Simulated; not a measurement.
# Rb4O: a closer look at a trial structure, part 3 of 3

This session takes a relaxed cell of Rb4O and sets out to compute bands, density of states and charges, tighten the relaxation, test it by its phonons and get its elastic tensor.

DFT PBE, scalar-relativistic, plane waves, PAW.

**6. Zone-centre modes**

Input file input.yaml:

```yaml
crystal:
  lattice:
    - [-4.4279540942, 4.4279540942, 4.4279540942]
    - [4.4279540942, -4.4279540942, 4.4279540942]
    - [4.4279540942, 4.4279540942, -4.4279540942]
  atoms:
    - { symbol: Rb, position: [0.0, 0.6666016677, 0.0] }
    - { symbol: Rb, position: [0.3333983323, 0.3333983323, 0.3333983323] }
    - { symbol: Rb, position: [0.0, 0.0, 0.6666016677] }
    - { symbol: Rb, position: [0.6666016677, 0.0, 0.0] }
    - { symbol: O, position: [0.0, 0.0, 0.0] }
basis:
  ecutwfc: 420
kpoints:
  mp_grid: { grid: [6, 6, 6] }
hamiltonian:
  xc: pbe
scf:
  occupations: { method: fermi_dirac, width: 0.15 }
output:
  eigenvalues: true
phonons:
  method: dfpt
  eigenvectors: true
```

Started as:

```
$ dft run input.yaml --threads 1 --pin off --max-ram 2560MiB --backend cpu --events-out ev --progress --plain --runs-dir out
```

What it wrote:

```text
Warning: RAYON_NUM_THREADS=1 ignored (pool sized by the plan → 1); use --threads N
band count auto-derived: 27 (N_el = 42.0; filled up to band 21; 26 by the electrons, moments and atoms)
Engine: dft, aarch64-unknown-linux-gnu
Pseudopotentials: kind: paw
Pseudopotential: Rb, paw, valence charge 9, recommended cutoff 420 eV (normal), Rb.paw
Pseudopotential: O, paw, valence charge 6, recommended cutoff 420 eV (normal), O.paw
Functional definition: PBE
  parameter kappa = 0.804
  parameter beta = 0.06672455060314922
  exchange = pbe_x(kappa = kappa, mu = beta*pi^2/3)
  correlation = pbe_c(beta = beta)
Crystal: 5 atoms, lattice volume = 347.272 Å³
Basis set: ecut = 420 eV, 6819 PW (Γ), exchange–correlation on 108×108×108 points (8 copies of the dense FFT grid, shifted against one another)
Bands: 27, of which v1, the nominal top of the filled ones, is band 21 counted from 1 (20 counted from 0)
Symmetry: 24 space group operations
k-points: 68 of 216 (irreducible under 2 space group operations, time reversal used)
Non-local potential: Rb, projectors of the file, l = 0: 3, l = 1: 2, l = 2: 2
Non-local potential: O, projectors of the file, l = 0: 2, l = 1: 2, l = 2: 1
PAW form: soft (Blöchl's): semilocal exchange-correlation on the pseudo side does not see the compensation charge
PAW one-centre angular grid: Rb, 110 points (default); XC on 64 Gauss nodes
PAW one-centre angular grid: O, 110 points (default); XC on 64 Gauss nodes
Initial density: superposition of atomic densities (neutral atoms: chi_scale 0, normalization atom), corrected by the library's trained network
Initial wavefunctions: pseudopotential atomic-orbital guess
Functional: x = pbe(κ = 0.804, μ = 0.2195149727645171), c = pbe(β = 0.06672455060314922)
SCF iter   1: F=—  HF=-13637.217272 eV  |F-HF|=—  |Δ(HF+E_count)|=         —  Δρ=4.84e-3  dr2=2.81e-1  ethr=1.77e-3  ⟨swp⟩=8.7  Hψ=10222  notcnv=0
preconditioner: auto → Kerker (q_TF=auto, 1.919 Å⁻¹)  [metal: Δε(μ)=0.060 eV  Ē_g=2.516 eV  σ=0.150 eV  W_gap=0.10  n_scr=42 (ndim 8)  ℏωp=5.6 eV  f_vac=0.008  D(μ)=2.78/eV (n_scr^D=12)]
SCF iter   2: F=—  HF=-13637.194716 eV  |F-HF|=—  |Δ(HF+E_count)|=   2.26e-2  Δρ=2.04e-3  dr2=9.89e-2  ethr=6.69e-4  ⟨swp⟩=1.0  Hψ=2380  notcnv=0
SCF iter   3: F=—  HF=-13637.182383 eV  |F-HF|=—  |Δ(HF+E_count)|=   1.23e-2  Δρ=1.24e-3  dr2=2.91e-2  ethr=2.36e-4  ⟨swp⟩=1.0  Hψ=1836  notcnv=0
SCF iter   4: F=—  HF=-13637.178808 eV  |F-HF|=—  |Δ(HF+E_count)|=   3.58e-3  Δρ=4.32e-4  dr2=2.54e-3  ethr=6.92e-5  ⟨swp⟩=2.0  Hψ=2036  notcnv=0
SCF iter   5: F=—  HF=-13637.178918 eV  |F-HF|=—  |Δ(HF+E_count)|=   1.10e-4  Δρ=1.30e-4  dr2=1.93e-4  ethr=6.04e-6  ⟨swp⟩=2.2  Hψ=2609  notcnv=0
SCF iter   6: F=—  HF=-13637.178962 eV  |F-HF|=—  |Δ(HF+E_count)|=   4.36e-5  Δρ=4.03e-5  dr2=1.19e-5  ethr=4.59e-7  ⟨swp⟩=3.0  Hψ=3438  notcnv=0
SCF iter   7: F=—  HF=-13637.178978 eV  |F-HF|=—  |Δ(HF+E_count)|=   1.60e-5  Δρ=1.70e-5  dr2=2.03e-6  ethr=2.83e-8  ⟨swp⟩=2.0  Hψ=2141  notcnv=0
SCF iter   8: F=—  HF=-13637.178891 eV  |F-HF|=—  |Δ(HF+E_count)|=   8.67e-5  Δρ=3.81e-6  dr2=1.33e-7  ethr=4.84e-9  ⟨swp⟩=2.0  Hψ=2227  notcnv=0
SCF iter   9: F=—  HF=-13637.178891 eV  |F-HF|=—  |Δ(HF+E_count)|=   1.32e-7  Δρ=1.76e-6  dr2=2.05e-8  ethr=3.18e-10  ⟨swp⟩=3.0  Hψ=3255  notcnv=0
SCF iter  10: F=—  HF=-13637.178891 eV  |F-HF|=—  |Δ(HF+E_count)|=   1.40e-8  Δρ=4.63e-7  dr2=1.12e-9  ethr=4.89e-11  ⟨swp⟩=2.0  Hψ=2255  notcnv=0
SCF iter  11: F=—  HF=-13637.178891 eV  |F-HF|=—  |Δ(HF+E_count)|=   1.84e-9  Δρ=1.02e-7  dr2=5.89e-11  ethr=2.66e-12  ⟨swp⟩=2.6  Hψ=2955  notcnv=0
SCF iter  12: F=-13637.178891 eV  HF=-13637.178891 eV  |F-HF|=5.46e-12  |Δ(HF+E_count)|=  1.38e-10  Δρ=2.62e-8  dr2=3.59e-12  ethr=1.00e-12  ⟨swp⟩=7.9  Hψ=10166  notcnv=0
SCF 1 converged in 12 iterations: F = -13637.178891 eV  dr2 = 3.59e-12
DFPT response loops at Γ: preconditioner auto → Kerker (q_TF=auto, 1.919 Å⁻¹) (partly filled bands, converged f_vac=0.000); β = 1.00, the filter's whole step (`scf.mixing.beta` (0.50) is not read by the response loops under this deck's `scf.mixing.preconditioner`; to damp them name `kerker` or `kerker_dos`, under which they read `scf.mixing.beta`, and type it under 1.00, their step now; both keys bind the ground state too); Broyden in place of MSR1
the run's response loops start from zero, take more passes and end by a threshold: the memory limit or budget leaves too little room for the subspace of the ground state's own states beside the solves, or none could be made (phonons.method)
SCF converged after 12 iterations
Free energy (F): -13637.178891 eV
Harris-Foulkes:  -13637.178891 eV  (|F-HF|=5.46e-12)
Internal energy: -13636.983919 eV  (E = F + TS)
E sigma→0 (E₀):  -13637.081405 eV
Entropy (-TS):   -0.194972 eV (-38.994 meV/atom)
Fermi energy:    2.049422 eV
--- Per-component energies (eV) ---
  E_band       = -472.909515
  E_kinetic    = 942.256051
  E_local      = -3862.154428  (includes V_loc(G=0)·N_el)
  E_nonlocal   = 741.024683
  E_hartree    = 1264.125390
  E_xc         = -594.733897
  E_vxc        = -639.940831  (∫ρ·V_xc dr)
  E_paw        = -10629.187787  (= ΣΔE_a)
  E_vpaw       = -182.348174  (= ΣTr[D̂ρ^β])
  E_aug_tail   = 0.002363  (compensation charges beyond the density's cutoff)
  E_ewald      = -1498.316294
  E_smearing   = -0.194972  (= −TS)
  E_closure    = 0.000000  (closes the sum)
  Σ components = -13637.178891   (vs F -13637.178891, Δ=0.00e0)
--- Band table (eV; the first three rows and the last of 68) ---
  k-point 0: bands = ["-26.0645", "-26.0385", "-26.0385", "-26.0385", "-13.9818", "-10.3075", "-10.3075", "-10.3075", "-10.2463", "-10.2463", "-10.2283", "-10.2283", "-10.2283", "-9.9901", "-9.9901", "-9.9901", "-9.5434", "0.6660", "0.6660", "0.6660", "0.6825", "3.6470", "3.6470", "4.1676", "4.1676", "4.1676", "4.2902"]
  k-point 1: bands = ["-26.0637", "-26.0390", "-26.0388", "-26.0385", "-13.9824", "-10.3105", "-10.3063", "-10.3013", "-10.2588", "-10.2558", "-10.2225", "-10.2207", "-10.2124", "-9.9952", "-9.9920", "-9.9903", "-9.5467", "0.5538", "0.6444", "0.6629", "0.9010", "3.2475", "3.4848", "3.8498", "4.0684", "4.2040", "4.3398"]
  k-point 2: bands = ["-26.0622", "-26.0401", "-26.0393", "-26.0385", "-13.9837", "-10.3143", "-10.3059", "-10.2898", "-10.2696", "-10.2666", "-10.2165", "-10.2074", "-10.1951", "-10.0036", "-9.9970", "-9.9909", "-9.5539", "0.4885", "0.5981", "0.6561", "1.2937", "2.5435", "3.2462", "3.6704", "4.0236", "4.1269", "4.5444"]
  k-point 67: bands = ["-26.0581", "-26.0407", "-26.0407", "-26.0407", "-13.9868", "-10.3123", "-10.3123", "-10.2853", "-10.2853", "-10.2853", "-10.1770", "-10.1770", "-10.1770", "-10.0056", "-10.0056", "-10.0056", "-9.5764", "0.4791", "0.4791", "0.4791", "2.5991", "2.5991", "2.8980", "2.8980", "2.8980", "3.4897", "5.0532"]
--- Phonons (Γ-DFPT): 2 representative perturbations + reference, on 68 of 216 k-points (Σ response iterations 20) ---
  k mesh reduced under 2 symmetry operations, with k and −k counted as one. Each operation leaves every solved perturbation unchanged. A smaller set is not used because it would not reduce the number of displacements times k-points to solve
  ASR residual: 1.271e-4 → 0.000e0 eV/Å²; symmetrization residual: 6.022e-6 eV/Å²
  ASR residual per site (eV/Å²): 8.89e-5 8.89e-5 8.89e-5 8.89e-5 1.27e-4
  Γ frequencies (cm⁻¹): 0.00 0.00 0.00 29.92 29.92 29.92 33.02 33.02 69.23 69.23 69.23 112.68 262.26 262.26 262.26
  non-analytic LO–TO correction: not included (Born effective charges unavailable; polar crystals: no LO–TO splitting at Γ)
```

It took 14 min on 1 thread of Arm Neoverse N1, shared host; peak memory 1.8 GiB.

Optical levels at the zone centre, without the three acoustic modes (i: imaginary):

| cm⁻¹ | meV | modes |
| --- | --- | --- |
| 30 | 3.7 | 3 |
| 33 | 4.1 | 2 |
| 69 | 8.6 | 3 |
| 113 | 14.0 | 1 |
| 262 | 32.5 | 3 |

Displacements in the lowest optical mode (30 cm⁻¹), eigenvector over the root of the mass, scaled so that the longest move is 1. It is one member of a degenerate level, so its direction within the level is arbitrary.

| atom | x | y | z |
| --- | --- | --- | --- |
| Rb1 | -0.01 | -0.71 | -0.70 |
| Rb2 | -0.51 | 0.71 | -0.20 |
| Rb3 | 0.01 | 0.19 | 0.20 |
| Rb4 | 0.51 | -0.19 | 0.70 |
| O5 | 0.00 | 0.00 | 0.00 |

Displacements in the highest mode (262 cm⁻¹), eigenvector over the root of the mass, scaled so that the longest move is 1. It is one member of a degenerate level, so its direction within the level is arbitrary.

| atom | x | y | z |
| --- | --- | --- | --- |
| Rb1 | 0.00 | 0.00 | -0.01 |
| Rb2 | -0.05 | -0.05 | -0.06 |
| Rb3 | 0.01 | 0.01 | -0.02 |
| Rb4 | 0.06 | -0.07 | -0.07 |
| O5 | -0.13 | 0.62 | 0.77 |

**7. Strained cells: the elastic tensor**

input.yaml: that of step 6 with these lines changed.

```diff
@@ -20,5 +20,8 @@
 output:
+  forces: true
+  stress: true
   eigenvalues: true
-phonons:
-  method: dfpt
-  eigenvectors: true
+elastic:
+  mode: relaxed_ion
+  amplitude: 0.005
+  stencil: two_point
```

Started as:

```
$ dft run input.yaml --threads 1 --pin off --max-ram 2560MiB --backend cpu --events-out ev --progress --plain --runs-dir out
```

What it wrote, shortened:

```text
Warning: RAYON_NUM_THREADS=1 ignored (pool sized by the plan → 1); use --threads N
band count auto-derived: 31 (N_el = 42.0; filled up to band 21; 26 by the electrons, moments and atoms)
[...]
[... 4 set-up lines as earlier in the session ...]
[...]
Crystal: 5 atoms, lattice volume = 347.272 Å³
[...]
     5.000e-3      -0.0000      -13637.1789346       6   12068   6837   relax 3 steps, max|allowed force component| 3.93e-7 eV/Å
  strain η (Voigt 23):  stress-route row diagonal C_44 = 0.69 GPa, energy-path curvature d²(F+E_count+ΔE)/dδ²/Ω₀ = 0.70 GPa
         δ    σ_23 (GPa)             F (eV)   n_scf  n_hpsi   n_pw
    -5.000e-3      -0.0035      -13637.1788738       6   19107   6819   relax 6 steps, max|allowed force component| 4.32e-6 eV/Å
     5.000e-3       0.0035      -13637.1788738       6   19370   6819   relax 3 steps, max|allowed force component| 3.56e-5 eV/Å
```

It took 24 min on 1 thread of Arm Neoverse N1, shared host; peak memory 0.76 GiB.

**8. Outcome**

This closing draws on all 3 parts.

| quantity | value |
| --- | --- |
| gap | none (metal) |
| states at the Fermi level | 2.24 per eV per cell |
| Bader charges | Rb +0.37, O -1.48 e |
| optical modes at Γ | 30 to 262 cm⁻¹ |
| C11, C12, C44 (relaxed-ion) | 2, 2, 1 GPa |

In words: Bands cross the Fermi level: a metal at this level of theory. Of the projected weight within 0.25 eV of the Fermi level, the largest part is Rb 5s (89 %). The projections leave out shells that the potentials don't hold, such as empty d states. Charge transfer between the atoms is strong (Bader charges up to 1.5 e). All optical modes at Γ are real, so no distortion that keeps the cell lowers the energy to second order; that says nothing of other wave vectors. Stability against strain is too close to call: the least eigenvalue, 0.2 GPa, is small, and the k mesh of this metal was not tested. The final runs have no spin polarisation, so no magnetic state was tried and one may lie lower. For a metal these values are sensitive to the k mesh.
